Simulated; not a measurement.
**C₂H₆FGaO₂: a spread of methods and bases**

How do the results and run time of C₂H₆FGaO₂ respond when the settings are drawn wide?

The runs use an electronic-structure code, Gaussian basis; the settings change from run to run.

## Step 1: The geometry

The geometry comes from an earlier relaxation with PBE0-D4 in a triple-zeta def2 set; it is a stationary point, not always the lowest conformer.

12 atoms, charge 0, spin multiplicity 1.

Atoms are counted from 1 here; the program's logs count them from 0.

Bond lengths: C1–O2 1.413 Å, C1–H7 1.095 Å, C1–H8 1.094 Å, C1–H9 1.094 Å, O2–Ga3 1.763 Å, Ga3–F4 1.744 Å, Ga3–O5 1.756 Å, O5–C6 1.414 Å, C6–H10 1.094 Å, C6–H11 1.094 Å, C6–H12 1.095 Å. Angles: O2–C1–H7 113.2°, O2–C1–H8 109.4°, O2–C1–H9 109.3°, H7–C1–H8 108.3°, H7–C1–H9 108.3°, H8–C1–H9 108.3°, C1–O2–Ga3 123.0°, O2–Ga3–F4 118.8°, O2–Ga3–O5 122.5°, F4–Ga3–O5 118.7°, Ga3–O5–C6 121.8°, O5–C6–H10 109.2°, O5–C6–H11 109.3°, O5–C6–H12 113.4°, H10–C6–H11 108.3°, H10–C6–H12 108.2°, H11–C6–H12 108.2°.

## Step 2: B97M-V/6-31G

Set apart from the defaults: atoms shaken by 0.08 Å, a point charge of 2.00 e beside it, the search for lower states set to off.

Contents of in.yaml:

```yaml
crystal:
  periodic: [false, false, false]
  atoms:
    - {symbol: C, position_ang: [0.003633, -2.448453, 0.259713]}
    - {symbol: O, position_ang: [0.381418, -1.058638, 0.285161]}
    - {symbol: Ga, position_ang: [-0.768697, 0.075376, -0.466174]}
    - {symbol: F, position_ang: [-2.453374, -0.467327, -1.003528]}
    - {symbol: O, position_ang: [-0.587946, 1.800388, -0.422241]}
    - {symbol: C, position_ang: [0.641293, 2.258867, 0.095344]}
    - {symbol: H, position_ang: [-0.917240, -2.570266, -0.187046]}
    - {symbol: H, position_ang: [0.956640, -2.907222, -0.223880]}
    - {symbol: H, position_ang: [0.033418, -2.704543, 1.347013]}
    - {symbol: H, position_ang: [1.301229, 2.898188, -0.617832]}
    - {symbol: H, position_ang: [0.372176, 3.223563, 0.956084]}
    - {symbol: H, position_ang: [1.339905, 1.769522, 0.361788]}
basis:
  gaussian: {orbitals: 6-31G, point_charges: [{charge: 2.00, position_ang: [5.376, -0.927, -0.018]}]}
hamiltonian: {xc: {name: B97M-V}}
scf: {lower_state_search: off}
```

On the command line:

```sh
> dft run in.yaml --threads 4 --pin off --events-out ev --progress --plain --max-ram 10444MiB
```

Standard output, cut to the lines that bear on the results:

```text
Functional definition: B97M-V
  name "B97M-V"
  cite "Mardirossian & Head-Gordon, J. Chem. Phys. 142, 074111 (2015) doi:10.1063/1.4907719"
  cite "Becke, J. Chem. Phys. 107, 8554 (1997) doi:10.1063/1.475007"
  cite "Vydrov & Van Voorhis, J. Chem. Phys. 133, 244103 (2010) doi:10.1063/1.3521275"
  # Of w^i u^j: cxij and so on, Table III.
[...]
  gx(w, u) = cx00 + cx01*u + cx02*u^2 + (cx10 + cx11*u)*w
  gss(w, u) = css00 + css02*u^2 + css10*w + (css32*w^3 + css42*w^4)*u^2
  gos(w, u) = cos00 + cos01*u + cos03*u^3 + cos10*w + cos32*w^3*u^2
[...]
      + integral(e_c_pw_mod_opposite_spin*gos(b97_w_opposite, b97_u_opposite)) + vv10(b, c)
[...]
1257 factors; their error is unknown
[...]
mean field -61336.30920789 eV, -2254.0677881464 hartree, gradient 5.4e-6 eV, S^2 0.000000; 0 other end points of the search recorded, 0 dependent functions left out
reference -61336.30928454 eV, -2254.0677909631 hartree; 37, 37 occupied and 49, 49 virtual orbitals, 1257 factors
Total energy: -61336.30928454 eV, -2254.0677909631 hartree
Checks for a lower state left out: stability, starts, cluster_reference, orbital_swaps, neighbouring_geometries, increment
```

It took 3.1 s on 4 threads of Arm Neoverse V1, shared host.

## Step 3: PBEsol/def2-mTZVP

This run has charge -1, multiplicity 2, a grid of angular degree 11.

Contents of in.yaml:

```yaml
crystal:
  periodic: [false, false, false]
  atoms:
    - {symbol: C, position_ang: [0.041594, -2.400273, 0.297851]}
    - {symbol: O, position_ang: [0.279414, -1.008426, 0.253013]}
    - {symbol: Ga, position_ang: [-0.867824, 0.139209, -0.436111]}
    - {symbol: F, position_ang: [-2.367229, -0.461745, -1.092229]}
    - {symbol: O, position_ang: [-0.557771, 1.866822, -0.487675]}
    - {symbol: C, position_ang: [0.634688, 2.426491, 0.026438]}
    - {symbol: H, position_ang: [-0.925715, -2.686131, -0.128545]}
    - {symbol: H, position_ang: [0.828104, -2.921347, -0.256656]}
    - {symbol: H, position_ang: [0.071707, -2.739906, 1.337683]}
    - {symbol: H, position_ang: [1.153031, 2.966618, -0.771669]}
    - {symbol: H, position_ang: [0.387315, 3.138648, 0.819666]}
    - {symbol: H, position_ang: [1.322685, 1.680051, 0.438222]}
basis:
  gaussian: {orbitals: def2-mTZVP, final_grid: {core_spheres: 5, valence_spheres: 4, degree: 11}}
total_charge: -1
magnetization: {spin_polarized: true, initial_magnetization: 1}
hamiltonian: {xc: {name: PBEsol}}
```

Launched as before.

Standard output:

```text
Functional definition: PBEsol
  name "PBEsol"
  cite "Perdew et al., Phys. Rev. Lett. 100, 136406 (2008) doi:10.1103/PhysRevLett.100.136406"
  cite "Perdew, Burke & Ernzerhof, Phys. Rev. Lett. 77, 3865 (1996) doi:10.1103/PhysRevLett.77.3865"
  parent pbesol
  exchange = pbesol_x
  correlation = pbesol_c
1454 factors; their error is unknown
mean field evaluation 1: about -61267.3155 eV, gradient 5.3e1 eV
mean field evaluation 2: about -61228.0752 eV, gradient 1.1e2 eV
mean field evaluation 4: about -61277.4219 eV, gradient 8.1e0 eV
mean field evaluation 8: about -61277.6041 eV, gradient 6.5e-1 eV
mean field evaluation 16: about -61277.5353 eV, gradient 2.0e-3 eV
mean field evaluation 32: about -61277.4096 eV, gradient 4.7e0 eV
mean field -61277.53531669 eV, -2251.9078874832 hartree, gradient 1.7e-5 eV, S^2 0.752073; 3 other end points of the search recorded, 0 dependent functions left out
reference -61277.53535260 eV, -2251.9078888028 hartree; 38, 37 occupied and 121, 122 virtual orbitals, 1454 factors
Total energy: -61277.53535260 eV, -2251.9078888028 hartree
```

Run time: 3.4 s. Hardware: 4 threads of Arm Neoverse V1, shared host; peak memory 0.27 GiB.

⟨S²⟩ 0.752.

## Step 4: r2SCAN/def2-mTZVP

Set apart from the defaults: unrestricted orbitals, atoms shaken by 0.08 Å, finite nuclei, D3(BJ) dispersion.

Contents of in.yaml:

```yaml
crystal:
  periodic: [false, false, false]
  atoms:
    - {symbol: C, position_ang: [-0.024830, -2.294456, 0.371624]}
    - {symbol: O, position_ang: [0.297440, -1.098487, 0.189191]}
    - {symbol: Ga, position_ang: [-0.916485, 0.115615, -0.496758]}
    - {symbol: F, position_ang: [-2.264557, -0.348422, -1.120618]}
    - {symbol: O, position_ang: [-0.614400, 1.811804, -0.591436]}
    - {symbol: C, position_ang: [0.705838, 2.410650, 0.035479]}
    - {symbol: H, position_ang: [-1.000204, -2.746638, -0.153832]}
    - {symbol: H, position_ang: [0.700625, -2.857272, -0.231380]}
    - {symbol: H, position_ang: [0.122103, -2.767450, 1.393610]}
    - {symbol: H, position_ang: [1.183076, 2.918193, -0.646828]}
    - {symbol: H, position_ang: [0.379367, 3.150097, 0.736335]}
    - {symbol: H, position_ang: [1.280928, 1.717027, 0.339378]}
basis:
  gaussian: {orbitals: def2-mTZVP, nuclear_model: gaussian}
magnetization: {spin_polarized: true, initial_magnetization: 0}
hamiltonian: {xc: {name: r2SCAN}, dispersion: d3bj}
```

Launched as before.

Standard output, cut to the lines that bear on the results:

```text
Warning: the engine holds no damping parameters fitted to this dispersion correction and functional, so the run takes those fitted to r2scan beside the three-body term, which d3bj leaves out (hamiltonian.dispersion, under Limitations)
Functional definition: r2SCAN
  name "r2SCAN"
  cite "Furness, Kaplan, Ning, Perdew & Sun, J. Phys. Chem. Lett. 11, 8208 (2020) doi:10.1021/acs.jpclett.0c02405"
  cite "Furness, Kaplan, Ning, Perdew & Sun, J. Phys. Chem. Lett. 11, 9248 (2020) doi:10.1021/acs.jpclett.0c03077"
  parent r2scan
[...]
1454 factors; their error is unknown
[...]
mean field -61358.21199251 eV, -2254.8727006349 hartree, gradient 4.3e-5 eV, S^2 0.000000; 0 other end points of the search recorded, 0 dependent functions left out
reference -61358.21200959 eV, -2254.8727012627 hartree; 37, 37 occupied and 122, 122 virtual orbitals, 1454 factors
Total energy: -61358.26811096 eV, -2254.8747629500 hartree
```

Run time: 8.5 s. Hardware: 4 threads of Arm Neoverse V1, shared host; peak memory 0.34 GiB.

⟨S²⟩ 0.000.

## Step 5: PBEsol/def2-TZVPP

This run has a grid of angular degree 47, a point charge of 1.00 e beside it, the search for lower states set to off.

Contents of in.yaml:

```yaml
crystal:
  periodic: [false, false, false]
  atoms:
    - {symbol: C, position_ang: [0.041594, -2.400273, 0.297851]}
    - {symbol: O, position_ang: [0.279414, -1.008426, 0.253013]}
    - {symbol: Ga, position_ang: [-0.867824, 0.139209, -0.436111]}
    - {symbol: F, position_ang: [-2.367229, -0.461745, -1.092229]}
    - {symbol: O, position_ang: [-0.557771, 1.866822, -0.487675]}
    - {symbol: C, position_ang: [0.634688, 2.426491, 0.026438]}
    - {symbol: H, position_ang: [-0.925715, -2.686131, -0.128545]}
    - {symbol: H, position_ang: [0.828104, -2.921347, -0.256656]}
    - {symbol: H, position_ang: [0.071707, -2.739906, 1.337683]}
    - {symbol: H, position_ang: [1.153031, 2.966618, -0.771669]}
    - {symbol: H, position_ang: [0.387315, 3.138648, 0.819666]}
    - {symbol: H, position_ang: [1.322685, 1.680051, 0.438222]}
basis:
  gaussian: {orbitals: def2-TZVPP, final_grid: {core_spheres: 20, valence_spheres: 16, degree: 47}, point_charges: [{charge: 1.00, position_ang: [5.721, 0.129, -0.811]}]}
hamiltonian: {xc: {name: PBEsol}}
scf: {lower_state_search: off}
output: {forces: true}
```

Same command.

Standard output, cut to the lines that bear on the results:

```text
Functional definition: PBEsol
  name "PBEsol"
  cite "Perdew et al., Phys. Rev. Lett. 100, 136406 (2008) doi:10.1103/PhysRevLett.100.136406"
  cite "Perdew, Burke & Ernzerhof, Phys. Rev. Lett. 77, 3865 (1996) doi:10.1103/PhysRevLett.77.3865"
  parent pbesol
[...]
1540 factors; their error is unknown
[...]
mean field -61278.64185771 eV, -2251.9485521156 hartree, gradient 6.7e-6 eV, S^2 0.000000; 0 other end points of the search recorded, 0 dependent functions left out
[...]
reference -61278.64190601 eV, -2251.9485538905 hartree; 37, 37 occupied and 250, 250 virtual orbitals, 1540 factors
Total energy: -61278.64190601 eV, -2251.9485538905 hartree
Atom 0 at     0.041594    -2.400273     0.297851 Å, force    -0.110184     0.039884    -0.005486 eV/Å
Atom 1 at     0.279414    -1.008426     0.253013 Å, force     0.478613     0.241712     0.089977 eV/Å
[...]
Atom 4 at    -0.557771     1.866822    -0.487675 Å, force     0.025179     0.166321    -0.080016 eV/Å
Atom 5 at     0.634688     2.426491     0.026438 Å, force    -0.262080    -0.114328    -0.083685 eV/Å
Atom 6 at    -0.925715    -2.686131    -0.128545 Å, force    -0.252676    -0.096409    -0.115769 eV/Å
Atom 7 at     0.828104    -2.921347    -0.256656 Å, force     0.225537    -0.197640    -0.186718 eV/Å
Atom 8 at     0.071707    -2.739906     1.337683 Å, force    -0.003958    -0.101869     0.298962 eV/Å
Atom 9 at     1.153031     2.966618    -0.771669 Å, force     0.152442     0.220073    -0.265849 eV/Å
Atom 10 at     0.387315     3.138648     0.819666 Å, force    -0.041449     0.203232     0.226223 eV/Å
Atom 11 at     1.322685     1.680051     0.438222 Å, force     0.232193    -0.262681     0.197039 eV/Å
Dipole moment:     0.174014    -0.082145     0.198874 e Å
Checks for a lower state left out: stability, starts, cluster_reference, orbital_swaps, neighbouring_geometries, increment
```

Run time: 3.9 s. Hardware: 4 threads of Arm Neoverse V1, shared host; peak memory 0.41 GiB.

Largest force 0.544 eV/Å, dipole 1.33 D.

## Step 6: PBE0/x2c-TZVPPall

This run has charge -1, multiplicity 2, restricted open-shell orbitals, atoms shaken by 0.03 Å, high accuracy.

Contents of in.yaml:

```yaml
crystal:
  periodic: [false, false, false]
  atoms:
    - {symbol: C, position_ang: [0.048562, -2.400543, 0.266838]}
    - {symbol: O, position_ang: [0.344120, -0.984127, 0.267765]}
    - {symbol: Ga, position_ang: [-0.886039, 0.154340, -0.426171]}
    - {symbol: F, position_ang: [-2.362296, -0.448446, -1.106266]}
    - {symbol: O, position_ang: [-0.534462, 1.841764, -0.517421]}
    - {symbol: C, position_ang: [0.665519, 2.389409, 0.018778]}
    - {symbol: H, position_ang: [-0.967317, -2.681381, -0.162841]}
    - {symbol: H, position_ang: [0.842388, -2.931996, -0.248304]}
    - {symbol: H, position_ang: [0.038336, -2.739404, 1.385156]}
    - {symbol: H, position_ang: [1.197153, 2.992418, -0.786792]}
    - {symbol: H, position_ang: [0.346704, 3.147912, 0.821166]}
    - {symbol: H, position_ang: [1.342227, 1.665792, 0.446541]}
basis:
  gaussian: {orbitals: x2c-TZVPPall}
total_charge: -1
magnetization: {spin_polarized: false, initial_magnetization: 1}
hamiltonian: {xc: {name: PBE0}}
accuracy: high
```

Launched as before.

Standard output, cut to the lines that bear on the results:

```text
Functional definition: PBE0
  name "PBE0"
  cite "Adamo & Barone, J. Chem. Phys. 110, 6158 (1999) doi:10.1063/1.478522"
  cite "Perdew, Burke & Ernzerhof, Phys. Rev. Lett. 77, 3865 (1996) doi:10.1103/PhysRevLett.77.3865"
  parent pbe
[...]
5110 factors; integrals over basis functions are off by at most 1.7e-7 eV
[...]
mean field -61872.59584812 eV, -2273.7759586666 hartree, gradient 6.5e-8 eV, S^2 0.750000; 3 other end points of the search recorded, 0 dependent functions left out
reference -61872.59585180 eV, -2273.7759588019 hartree; 38, 37 occupied and 249, 250 virtual orbitals, 5110 factors
Total energy: -61872.59585180 eV, -2273.7759588019 hartree
Relativity: scalar
```

Run time: 43 s. Hardware: 4 threads of Arm Neoverse V1, shared host; peak memory 2.8 GiB.

[end of part 1 of 2]
